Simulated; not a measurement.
# Ca2MgWO6: band edges up the ladder, part 4 of 4

The task, for Ca2MgWO6: read the levels at named points of the zone under several functionals.

DFT PBE+U, scalar-relativistic, plane waves, PAW. The steps go on from the part before. Steps at another level of theory say so in their titles or inputs.

## 7. Levels with PBE+U, spin-orbit coupling

File input.yaml:

```yaml
crystal:
  lattice:
    - [5.450652682, 0.0, 0.0032495413]
    - [0.0, 5.613913144, 0.0]
    - [-5.4335694842, 0.0, 7.7811347146]
  atoms:
    - { symbol: Ca, position: [0.7646240962, 0.9489100545, 0.7524213482] }
    - { symbol: Ca, position: [0.2353759038, 0.4489100545, 0.7475786518] }
    - { symbol: Ca, position: [0.2353759038, 0.0510899455, 0.2475786518] }
    - { symbol: Ca, position: [0.7646240962, 0.5510899455, 0.2524213482] }
    - { symbol: Mg, position: [0.0, 0.5, 0.0] }
    - { symbol: Mg, position: [0.0, 0.0, 0.5] }
    - { symbol: W, position: [0.5, 0.0, 0.0] }
    - { symbol: W, position: [0.5, 0.5, 0.5] }
    - { symbol: O, position: [0.1690874042, 0.1944033507, 0.9551812999] }
    - { symbol: O, position: [0.8309125958, 0.6944033507, 0.5448187001] }
    - { symbol: O, position: [0.8309125958, 0.8055966493, 0.0448187001] }
    - { symbol: O, position: [0.1690874042, 0.3055966493, 0.4551812999] }
    - { symbol: O, position: [0.2578089313, 0.7168551925, 0.9485822343] }
    - { symbol: O, position: [0.7421910687, 0.2168551925, 0.5514177657] }
    - { symbol: O, position: [0.7421910687, 0.2831448075, 0.0514177657] }
    - { symbol: O, position: [0.2578089313, 0.7831448075, 0.4485822343] }
    - { symbol: O, position: [0.6475542847, 0.9695240926, 0.2394303463] }
    - { symbol: O, position: [0.3524457153, 0.4695240926, 0.2605696537] }
    - { symbol: O, position: [0.3524457153, 0.0304759074, 0.7605696537] }
    - { symbol: O, position: [0.6475542847, 0.5304759074, 0.7394303463] }
basis:
  ecutwfc: 420
kpoints:
  mp_grid: { grid: [6, 4, 4] }
  band_path:
    path:
      - [0.0, 0.0, 0.0]
      - [0.0, 0.5, 0.0]
      - [0.0, 0.5, 0.5]
      - [0.0, 0.0, 0.5]
      - [-0.5, 0.0, 0.5]
      - [-0.5, 0.5, 0.5]
      - [-0.5, 0.5, 0.0]
      - [-0.5, 0.0, 0.0]
      - [0.40625, 0.0, 0.385417]
    npoints: 1
hamiltonian:
  xc: pbe
  hubbard: { sites: [{ species: W, l: d, u_eff: 6.2 }] }
scf:
  occupations: { method: gaussian, width: 0.02 }
  n_extra_bands: 26
output:
  eigenvalues: true
magnetization:
  noncollinear: true
  spin_orbit: true
```

On the command line:

```
$ dft run input.yaml --threads 4 --pin off --max-ram 10240MiB --backend cpu --events-out ev --progress --plain --runs-dir out
```

The log of the run:

```text
Warning: RAYON_NUM_THREADS=4 ignored (pool sized by the plan → 4); use --threads N
Ca: projections on atomic orbitals take those of the free atom [Ne] 3s2 3p6 4s2, of charge +0.00 (hamiltonian.pseudopotentials.projection_atoms); the dataset's partial waves leave at most 1.1e-10 of an orbital's norm unspanned inside its sphere
Mg: projections on atomic orbitals take those of the free atom [He] 2s2 2p6 3s2, of charge +0.00 (hamiltonian.pseudopotentials.projection_atoms); the dataset's partial waves leave at most 1.6e-11 of an orbital's norm unspanned inside its sphere
W: projections on atomic orbitals take those of the free atom [Kr 4d10 4f14] 5s2 5p6 5d4 6s2, of charge +0.00 (hamiltonian.pseudopotentials.projection_atoms); the dataset's partial waves leave at most 1.4e-6 of an orbital's norm unspanned inside its sphere
O: projections on atomic orbitals take those of the free atom [He] 2s2 2p4, of charge +0.00 (hamiltonian.pseudopotentials.projection_atoms); the dataset's partial waves leave at most 1.5e-11 of an orbital's norm unspanned inside its sphere
scf.n_extra_bands = 26 over 160 filled bands (N_el = 160.0): the run solves 186 bands
Engine: dft, x86_64-unknown-linux-gnu
Pseudopotentials: kind: paw_fr
Pseudopotential: Ca, paw_fr, valence charge 10, recommended cutoff 420 eV (normal), Ca.paw#standard-fr
Pseudopotential: Mg, paw_fr, valence charge 10, recommended cutoff 420 eV (normal), Mg.paw#standard-fr
Pseudopotential: W, paw_fr, valence charge 14, recommended cutoff 420 eV (normal), W.paw#standard-fr
Pseudopotential: O, paw_fr, valence charge 6, recommended cutoff 420 eV (normal), O.paw#standard-fr
Functional definition: PBE
  parameter kappa = 0.804
  parameter beta = 0.06672455060314922
  exchange = pbe_x(kappa = kappa, mu = beta*pi^2/3)
  correlation = pbe_c(beta = beta)
non-collinear run that drives no moment, with spin-orbit: no starting moment large enough to seed its density (crystal.atoms[].spin), no starting occupations that ask for one, no magnetisation constraint and no magnetic field, so the semilocal B_xc is pinned to zero
Crystal: 20 atoms, lattice volume = 238.198 Å³
Basis set: ecut = 420 eV, 4645 PW (Γ)
Bands: 186, of which v1, the nominal top of the filled ones, is band 160 counted from 1 (159 counted from 0)
Symmetry: 4 space group operations + 4 with time reversal
Magnetic group: BNS 14.76 (UNI 83), of the structure as read, at distance tolerance 6.2e-5 Å
k-points: 42 of 96
Projection manifold: j_resolved (fully-relativistic pseudo-atomic orbitals)
Non-local potential: Ca, projectors of the file, l = 0: 3, l = 1: 4, l = 2: 4
Non-local potential: Mg, projectors of the file, l = 0: 3, l = 1: 4, l = 2: 2
Non-local potential: W, projectors of the file, l = 0: 3, l = 1: 4, l = 2: 4, l = 3: 2
Non-local potential: O, projectors of the file, l = 0: 2, l = 1: 4, l = 2: 2
PAW form: soft (Blöchl's): semilocal exchange-correlation on the pseudo side does not see the compensation charge
PAW one-centre angular grid: Ca, 110 points (default); XC on 64 Gauss nodes
PAW one-centre angular grid: Mg, 110 points (default); XC on 96 Gauss nodes
PAW one-centre angular grid: W, 590 points (default); XC on 64 Gauss nodes
PAW one-centre angular grid: O, 110 points (default); XC on 64 Gauss nodes
Initial density: superposition of atomic densities (chi_scale 0.1, normalization cell, long waves kept (reshape's long-wave potential 0.02 eV rms))
Initial wavefunctions: pseudopotential atomic-orbital guess
Functional: x = pbe(κ = 0.804, μ = 0.2195149727645171), c = pbe(β = 0.06672455060314922)
SCF iter   1: F=—  HF=-38768.316421 eV  |F-HF|=—  |Δ(HF+E_count)|=         —  Δρ=9.98e-2  dr2=4.72e1  dr2_m=0.00e0 (ungated)  ethr=3.10e-3  |M|=0.00e0 ∫|m|=0.00e0 μB  |m|>n=0.0e0 m-floor=0.0e0 τ_xc=0.0e0  β_m=0.30  ⟨swp⟩=10.4  Hψ=45764  notcnv=0  defer=24
preconditioner: auto → Resta (q_TF=auto, 2.553 Å⁻¹)  ε∞=4.6  [insulator: Δε(μ)=4.502 eV  Ē_g=13.942 eV  σ=0.020 eV  W_gap=1.00  n_scr=62 (ndim 8)  ℏωp=26.4 eV  f_vac=0.000  D(μ)=0.00/eV (n_scr^D=0)  ε∞_Penn≈4.6]
spin=Noncollinear: Resta preconditioning applied to the charge; magnetization (m_x, m_y, m_z) channels mix plain (no charge-response kernel on spin).
SCF iter   2: F=—  HF=-38759.507697 eV  |F-HF|=—  |Δ(HF+E_count)|=    8.81e0  Δρ=6.50e-2  dr2=1.93e1  dr2_m=0.00e0 (ungated)  ethr=3.10e-3  |M|=0.00e0 ∫|m|=0.00e0 μB  |m|>n=0.0e0 m-floor=0.0e0 τ_xc=0.0e0  β_m=0.54  ⟨swp⟩=4.3  Hψ=15611  notcnv=0  defer=820
SCF iter   3: F=—  HF=-38754.480627 eV  |F-HF|=—  |Δ(HF+E_count)|=    5.03e0  Δρ=1.96e-2  dr2=1.19e0  dr2_m=0.00e0 (ungated)  ethr=3.10e-3  |M|=0.00e0 ∫|m|=0.00e0 μB  |m|>n=0.0e0 m-floor=0.0e0 τ_xc=0.0e0  β_m=0.77  ⟨swp⟩=6.2  Hψ=26345  notcnv=0  defer=792
SCF iter   4: F=—  HF=-38754.526084 eV  |F-HF|=—  |Δ(HF+E_count)|=   4.55e-2  Δρ=9.72e-3  dr2=3.66e-1  dr2_m=0.00e0 (ungated)  ethr=7.44e-4  |M|=0.00e0 ∫|m|=0.00e0 μB  |m|>n=0.0e0 m-floor=0.0e0 τ_xc=0.0e0  β_m=0.76  ⟨swp⟩=3.9  Hψ=15663  notcnv=0  defer=779
SCF iter   5: F=—  HF=-38754.486668 eV  |F-HF|=—  |Δ(HF+E_count)|=   3.94e-2  Δρ=4.36e-3  dr2=4.57e-2  dr2_m=0.00e0 (ungated)  ethr=2.29e-4  |M|=0.00e0 ∫|m|=0.00e0 μB  |m|>n=0.0e0 m-floor=0.0e0 τ_xc=0.0e0  β_m=0.73  ⟨swp⟩=3.5  Hψ=11582  notcnv=0  defer=768
SCF iter   6: F=—  HF=-38754.483628 eV  |F-HF|=—  |Δ(HF+E_count)|=   3.04e-3  Δρ=1.95e-3  dr2=9.97e-3  dr2_m=0.00e0 (ungated)  ethr=2.85e-5  |M|=0.00e0 ∫|m|=0.00e0 μB  |m|>n=0.0e0 m-floor=0.0e0 τ_xc=0.0e0  β_m=0.67  ⟨swp⟩=3.6  Hψ=12134  notcnv=0  defer=762
SCF iter   7: F=—  HF=-38754.483383 eV  |F-HF|=—  |Δ(HF+E_count)|=   2.45e-4  Δρ=5.64e-4  dr2=8.69e-4  dr2_m=0.00e0 (ungated)  ethr=6.23e-6  |M|=0.00e0 ∫|m|=0.00e0 μB  |m|>n=0.0e0 m-floor=0.0e0 τ_xc=0.0e0  β_m=0.73  ⟨swp⟩=2.1  Hψ=10731  notcnv=0  defer=762
SCF iter   8: F=—  HF=-38754.483831 eV  |F-HF|=—  |Δ(HF+E_count)|=   4.48e-4  Δρ=3.72e-4  dr2=5.93e-4  dr2_m=0.00e0 (ungated)  ethr=5.43e-7  |M|=0.00e0 ∫|m|=0.00e0 μB  |m|>n=0.0e0 m-floor=0.0e0 τ_xc=0.0e0  β_m=0.80  ⟨swp⟩=2.1  Hψ=13794  notcnv=0  defer=762
SCF iter   9: F=—  HF=-38754.483754 eV  |F-HF|=—  |Δ(HF+E_count)|=   7.70e-5  Δρ=9.28e-5  dr2=3.87e-5  dr2_m=0.00e0 (ungated)  ethr=3.70e-7  |M|=0.00e0 ∫|m|=0.00e0 μB  |m|>n=0.0e0 m-floor=0.0e0 τ_xc=0.0e0  β_m=0.89  ⟨swp⟩=2.0  Hψ=8294  notcnv=0  defer=762
SCF iter  10: F=—  HF=-38754.483733 eV  |F-HF|=—  |Δ(HF+E_count)|=   2.10e-5  Δρ=4.19e-5  dr2=4.90e-6  dr2_m=0.00e0 (ungated)  ethr=2.42e-8  |M|=0.00e0 ∫|m|=0.00e0 μB  |m|>n=0.0e0 m-floor=0.0e0 τ_xc=0.0e0  β_m=0.75  ⟨swp⟩=2.0  Hψ=10176  notcnv=0  defer=762
SCF iter  11: F=—  HF=-38754.483732 eV  |F-HF|=—  |Δ(HF+E_count)|=   3.31e-7  Δρ=9.76e-6  dr2=2.66e-7  dr2_m=0.00e0 (ungated)  ethr=3.07e-9  |M|=0.00e0 ∫|m|=0.00e0 μB  |m|>n=0.0e0 m-floor=0.0e0 τ_xc=0.0e0  β_m=0.79  ⟨swp⟩=2.0  Hψ=11064  notcnv=0  defer=762
SCF iter  12: F=-38754.483732 eV  HF=-38754.483732 eV  |F-HF|=2.76e-10  |Δ(HF+E_count)|=   2.95e-8  Δρ=1.73e-6  dr2=1.04e-8  dr2_m=0.00e0 (ungated)  ethr=6.25e-11  |M|=0.00e0 ∫|m|=0.00e0 μB  |m|>n=0.0e0 m-floor=0.0e0 τ_xc=0.0e0  ⟨swp⟩=18.9  Hψ=36912  notcnv=0
SCF 1 converged in 12 iterations: F = -38754.483732 eV  dr2 = 1.04e-8
NSCF: frozen V_eff on 9 k-points
SCF converged after 12 iterations
Magnetization: |M| = 0.0000 μB,  M = (+0.0000, +0.0000, +0.0000) μB
Absolute magnetization: 0.0000 μB (∫|m|)
  site 0: m = (+0.0000, +0.0000, +0.0000) μB, |m| = 0.0000 μB  (R = 0.96 Å)
  site 1: m = (+0.0000, +0.0000, +0.0000) μB, |m| = 0.0000 μB  (R = 0.96 Å)
  site 2: m = (+0.0000, +0.0000, +0.0000) μB, |m| = 0.0000 μB  (R = 0.96 Å)
  site 3: m = (+0.0000, +0.0000, +0.0000) μB, |m| = 0.0000 μB  (R = 0.96 Å)
  site 4: m = (+0.0000, +0.0000, +0.0000) μB, |m| = 0.0000 μB  (R = 0.87 Å)
  site 5: m = (+0.0000, +0.0000, +0.0000) μB, |m| = 0.0000 μB  (R = 0.87 Å)
  site 6: m = (+0.0000, +0.0000, +0.0000) μB, |m| = 0.0000 μB  (R = 0.80 Å)
  site 7: m = (+0.0000, +0.0000, +0.0000) μB, |m| = 0.0000 μB  (R = 0.80 Å)
  site 8: m = (+0.0000, +0.0000, +0.0000) μB, |m| = 0.0000 μB  (R = 0.80 Å)
  site 9: m = (+0.0000, +0.0000, +0.0000) μB, |m| = 0.0000 μB  (R = 0.80 Å)
  site 10: m = (+0.0000, +0.0000, +0.0000) μB, |m| = 0.0000 μB  (R = 0.80 Å)
  site 11: m = (+0.0000, +0.0000, +0.0000) μB, |m| = 0.0000 μB  (R = 0.80 Å)
  site 12: m = (+0.0000, +0.0000, +0.0000) μB, |m| = 0.0000 μB  (R = 0.80 Å)
  site 13: m = (+0.0000, +0.0000, +0.0000) μB, |m| = 0.0000 μB  (R = 0.80 Å)
  site 14: m = (+0.0000, +0.0000, +0.0000) μB, |m| = 0.0000 μB  (R = 0.80 Å)
  site 15: m = (+0.0000, +0.0000, +0.0000) μB, |m| = 0.0000 μB  (R = 0.80 Å)
  site 16: m = (+0.0000, +0.0000, +0.0000) μB, |m| = 0.0000 μB  (R = 0.80 Å)
  site 17: m = (+0.0000, +0.0000, +0.0000) μB, |m| = 0.0000 μB  (R = 0.80 Å)
  site 18: m = (+0.0000, +0.0000, +0.0000) μB, |m| = 0.0000 μB  (R = 0.80 Å)
  site 19: m = (+0.0000, +0.0000, +0.0000) μB, |m| = 0.0000 μB  (R = 0.80 Å)
Free energy (F): -38754.483732 eV
Harris-Foulkes:  -38754.483732 eV  (|F-HF|=2.76e-10)
Internal energy: -38754.483732 eV  (E = F + TS)
E sigma→0 (E₀):  -38754.483732 eV
Fermi energy:    9.961807 eV
--- Per-component energies (eV) ---
  E_band       = -1494.877432
  E_kinetic    = 4274.800981
  E_local      = -11153.626918  (includes V_loc(G=0)·N_el)
  E_nonlocal   = 1000.060233
  E_hartree    = 3870.557097
  E_xc         = -2035.453856
  E_vxc        = -2379.334925  (∫ρ·V_xc dr)
  E_hubbard    = 14.236814  (on-site DFT+U / exact-exchange correction)
  E_vhub       = 6.039421  (the Hubbard potential's part of the band-sum identity)
  E_paw        = -23077.518556  (= ΣΔE_a)
  E_vpaw       = -983.955355  (= ΣTr[D̂ρ^β])
  E_aug_tail   = 0.029335  (compensation charges beyond the density's cutoff)
  E_ewald      = -11647.568862
  E_smearing   = -0.000000  (= −TS)
  E_closure    = -0.000000  (closes the sum)
  Σ components = -38754.483732   (vs F -38754.483732, Δ=0.00e0)
--- Hubbard shell moments (per corrected site; Tr N, ν in electrons; μ in μ_B) ---
  shell 0: Tr N=3.6184  μ_S=(+0.0000, -0.0000, -0.0000)  μ_L=(-0.0000, +0.0000, -0.0000)  μ=(-0.0000, +0.0000, -0.0000)  ν=0.0513 along (+0.973, +0.224, -0.050)
  shell 1: Tr N=3.6184  μ_S=(+0.0000, -0.0000, +0.0000)  μ_L=(+0.0000, +0.0000, -0.0000)  μ=(+0.0000, +0.0000, +0.0000)  ν=0.0513 along (+0.973, -0.224, -0.050)
--- Band table (eV; the first three rows and the last of 42) ---
  k-point 0: bands = ["-66.4579", "-66.4579", "-66.4579", "-66.4579", "-64.0406", "-64.0406", "-64.0402", "-64.0402", "-37.8441", "-37.8441", "-37.8441", "-37.8441", "-30.9933", "-30.9933", "-30.9932", "-30.9932", "-30.7086", "-30.7086", "-30.7085", "-30.7085", "-30.7029", "-30.7029", "-30.7028", "-30.7028", "-29.4688", "-29.4688", "-29.4645", "-29.4645", "-29.4488", "-29.4488", "-29.4486", "-29.4486", "-28.0861", "-28.0861", "-28.0841", "-28.0841", "-28.0640", "-28.0640", "-28.0627", "-28.0627", "-11.0248", "-11.0248", "-10.9697", "-10.9697", "-10.9429", "-10.9429", "-10.7943", "-10.7943", "-10.6998", "-10.6998", "-10.6523", "-10.6523", "-10.5928", "-10.5928", "-10.5312", "-10.5312", "-10.4452", "-10.4452", "-10.4278", "-10.4278", "-10.3967", "-10.3967", "-10.3841", "-10.3841", "-8.9557", "-8.9557", "-8.1364", "-8.1364", "-8.0141", "-8.0141", "-7.7752", "-7.7752", "-7.7350", "-7.7350", "-7.6662", "-7.6662", "-7.5991", "-7.5991", "-7.5299", "-7.5299", "-7.3118", "-7.3118", "-7.2552", "-7.2552", "-7.1451", "-7.1451", "-7.0549", "-7.0549", "3.2360", "3.2360", "3.5999", "3.5999", "3.9807", "3.9807", "4.3306", "4.3306", "4.3860", "4.3860", "4.4927", "4.4927", "4.6725", "4.6725", "4.7143", "4.7143", "4.8017", "4.8017", "4.8840", "4.8840", "5.1509", "5.1509", "5.3218", "5.3218", "5.3286", "5.3286", "5.6846", "5.6846", "5.7539", "5.7539", "5.8985", "5.8985", "6.0485", "6.0485", "6.1523", "6.1523", "6.4579", "6.4579", "6.7490", "6.7490", "7.0029", "7.0029", "7.0282", "7.0282", "7.3770", "7.3770", "7.5075", "7.5075", "7.5351", "7.5351", "7.6359", "7.6359", "7.6483", "7.6483", "7.8139", "7.8139", "7.9077", "7.9077", "7.9695", "7.9695", "7.9833", "7.9833", "8.0117", "8.0117", "8.0255", "8.0255", "8.0659", "8.0659", "8.1103", "8.1103", "8.1477", "8.1477", "11.6892", "11.6892", "11.8679", "11.8679", "11.9947", "11.9947", "12.2825", "12.2825", "12.4563", "12.4563", "12.8876", "12.8876", "14.3481", "14.3481", "15.1805", "15.1805", "15.2034", "15.2034", "15.2615", "15.2615", "15.4016", "15.4016", "15.4445", "15.4445", "15.5734", "15.5734"]
[... 3 lines left out ...]
Occupation matrices written to <dir>
```

It took 7.2 min on 4 threads of Intel Xeon at 2.70GHz, shared host; peak memory 6 GiB.

Levels at named points, in eV from the top of the last band filled by count:

```
point  band 158  band 159  band 160  band 161  band 162  band 163
    Γ     -0.13     -0.10     -0.10      3.44      3.44      3.62
    Z     -0.05     -0.05     -0.05      3.80      3.80      3.80
    D     -0.12     -0.12     -0.12      3.71      3.71      3.72
    B     -0.09     -0.09     -0.09      3.62      3.62      3.62
    A     -0.07     -0.07     -0.07      3.73      3.73      3.73
    E     -0.08     -0.08     -0.08      3.56      3.56      3.62
  C_2     -0.08     -0.08     -0.08      3.79      3.79      3.79
  Y_2     -0.09     -0.02     -0.02      3.60      3.60      3.66
 top*     -0.17      0.00      0.00      3.65      3.65      3.72
```

* Points where the relaxation's level has its edges, typed into the path; another level's edges can lie beside them.

## 8. All levels side by side

```
                     level  k mesh  gap (eV)  least direct gap (eV)              top at  bottom at  CPU time (s)
                     PBE+U   6×4×4      3.55                   3.67  (0.41, 0.00, 0.39)          Γ           160
                    r2SCAN   6×4×4      3.72                   3.82  (0.41, 0.00, 0.39)          Γ           220
PBE+U, spin-orbit coupling   6×4×4      3.44                   3.54  (0.41, 0.00, 0.39)          Γ          1700
```

Gaps are by band count over the mesh and the named points; a gap of 0 means that the bands overlap or touch.

## 9. What came out

What follows sums up all 4 parts. Changes of volume or cell count from the first structure of part 1.

| quantity | value |
| --- | --- |
| relaxed cell | a = 5.451 Å, b = 5.614 Å, c = 9.491 Å, α = 90.00°, β = 124.89°, γ = 90.00° |
| space group (0.01 Å) | P2_1/c (No. 14) |
| volume | 11.91 Å³/atom |
| gap, PBE+U | 3.55 eV, indirect |
| gap, r2SCAN | 3.72 eV, indirect |
| gap, PBE+U, spin-orbit coupling | 3.44 eV, indirect |

In words: The relaxed volume is 2.7 % larger than at the start. The gap runs from 3.44 eV (PBE+U, spin-orbit coupling) to 3.72 eV (r2SCAN). PBE+U, spin-orbit coupling took about 11 times the CPU time of PBE+U, on unlike meshes where the table says so. Only the runs so marked include spin-orbit coupling; the others lack it, which matters for elements this heavy.
